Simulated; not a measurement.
# Sn⁺ in [Kr] 4d10 5s2 5p1: an all-electron calculation

Aim: the levels, the sizes of the orbitals and the parts of the energy of the tin ion Sn+.

The numbers are computed with a radial shooting solver on a logarithmic mesh, Libxc functionals (scalar-relativistic Kohn-Sham, PBE, spin-polarised, spherical densities, finite nucleus; open shells are filled with parallel spins first), except any that are marked as measured or tabulated.

**1. The atom as given**

| Quantity | Value |
| --- | --- |
| element | tin (Z = 50) |
| charge | +1 |
| electrons | 49 |
| configuration | [Kr] 4d10 5s2 5p1 |
| nuclear rms radius | 4.6519 fm |

Outer shells as boxes (Hund's rule):

Sn⁺
```
[Kr] core
4d [↑↓][↑↓][↑↓][↑↓][↑↓]
5s [↑↓]
5p [↑ ][  ][  ]
```

**2. The run**

The run's settings:

```text
Z 50
configuration [Kr] 4d10 5s2 5p1 6s0 4f0
relativity scalar-relativistic
functional pbe,pbe
spin polarised
nucleus finite rms 4.6519 fm
c 137.035999084
```

Run with:

```bash
> python run_ks.py task.json out
```

This one command runs every case of the session in turn.

Q: Predict the outcome of this run.

The runs gave:

| quantity | value |
| --- | --- |
| total energy | -6176.79603 hartree |
| exchange-correlation share of it | 2.66 % |
| −T/E | 1.0440 |
| highest occupied level | 5p up, -10.619 eV |
| most extended occupied level | 5p up, <r> = 2.89 bohr |
| radius at density 0.001 e/bohr³ | 4.21 bohr |
| maxima of the radial density | 4 |
| ionisation energy, NIST | 14.633 (exp.) eV |

5 principal shells are occupied and 4 maxima appear in the radial density; where shells overlap, one shows as a shoulder or not at all. −T/E is 1.044: with relativity the kinetic term as defined here no longer equals −E. The top level binds by 10.619 eV, 73 % of the NIST ionisation energy of 14.633 eV; the potential of a semilocal functional falls off too fast, so its top eigenvalue is too shallow. Open shells are spherical and high-spin; term and fine-structure splittings are not resolved. Spin-orbit splitting is averaged out at the scalar-relativistic level.

**Sources of the measured values.**

NIST reports: ionisation energy of Sn⁺ 14.6331 eV.

Run time: the run behind this needed 0.23 s of wall time on one thread of Arm Neoverse V2. The host was shared, so the time is rough.
